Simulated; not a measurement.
ZrBeB: convergence with k mesh

ZrBeB:

```
Zr B Be
1.0
     3.41327    0.00000    0.00000
    -1.70663    2.95598    0.00000
     0.00000    0.00000    3.49602
Zr B Be
1 1 1
Cartesian
  0.0148 -0.0200 -0.0256
  1.6727 0.9848 1.7728
  -0.0155 1.9470 1.7537
```

The cell comes from a database or a generator and needn't be the stable form of this composition.

The cell isn't the ideal one: atoms moved at random, drawn with an rms of 0.05 Å.

```yaml
Program: an electronic-structure code
Task: convergence study
Functional: LDA
Potentials_or_basis: JTH PAW
Cutoff: "1080 eV (not typed: the program's choice for these potentials)"
k_mesh: 3 × 3 × 2
Occupations: gaussian, width 0.05 eV
Spin: no spin polarisation
```

These are the settings of the first run; the series varies k mesh, with any setting tied to it.

Hardware: 2 threads of Arm Neoverse V2, with other jobs on the host.

Problem. The values tried are 3 × 3 × 2, 4 × 4 × 3, 4 × 4 × 4, 5 × 5 × 4, 7 × 7 × 6, 8 × 8 × 7, 10 × 10 × 9, 12 × 12 × 10, 15 × 15 × 12, loosest first. From which on does the largest force stay within 0.005 eV/Å of the tightest run that finished?

Solution. From 12 × 12 × 10 on.

| k mesh | energy less the tightest run, at zero smearing (meV/atom) | pressure (GPa) | largest force (eV/Å) | SCF cycles | CPU time (s) | peak memory (GiB) |
| --- | --- | --- | --- | --- | --- | --- |
| 3 × 3 × 2 | 67.59 | -8.29 | 0.325 | 11 | 2.6 | 0.31 |
| 4 × 4 × 3 | 8.81 | -7.73 | 0.534 | 9 | 6.3 | 0.37 |
| 4 × 4 × 4 | 18.63 | -7.64 | 0.487 | 9 | 7.5 | 0.39 |
| 5 × 5 × 4 | -4.98 | -7.75 | 0.447 | 9 | 11 | 0.42 |
| 7 × 7 × 6 | 0.07 | -7.80 | 0.421 | 8 | 30 | 0.6 |
| 8 × 8 × 7 | 1.57 | -7.72 | 0.422 | 8 | 45 | 0.74 |
| 10 × 10 × 9 | -0.87 | -7.74 | 0.393 | 8 | 91 | 1.1 |
| 12 × 12 × 10 | -1.30 | -7.76 | 0.416 | 8 | 150 | 1.6 |
| 15 × 15 × 12 | 0.00 | -7.75 | 0.420 | 8 | 280 | 2.8 |

Against the tightest run, the pressure stays within 0.1 GPa from 5 × 5 × 4 on. Not settled before the last step: the energy (to 1 meV/atom). Meshes of other sizes hit other points, so gaps and Fermi surfaces needn't settle smoothly. The tightest run that finished is the yardstick and may itself not be fully converged.
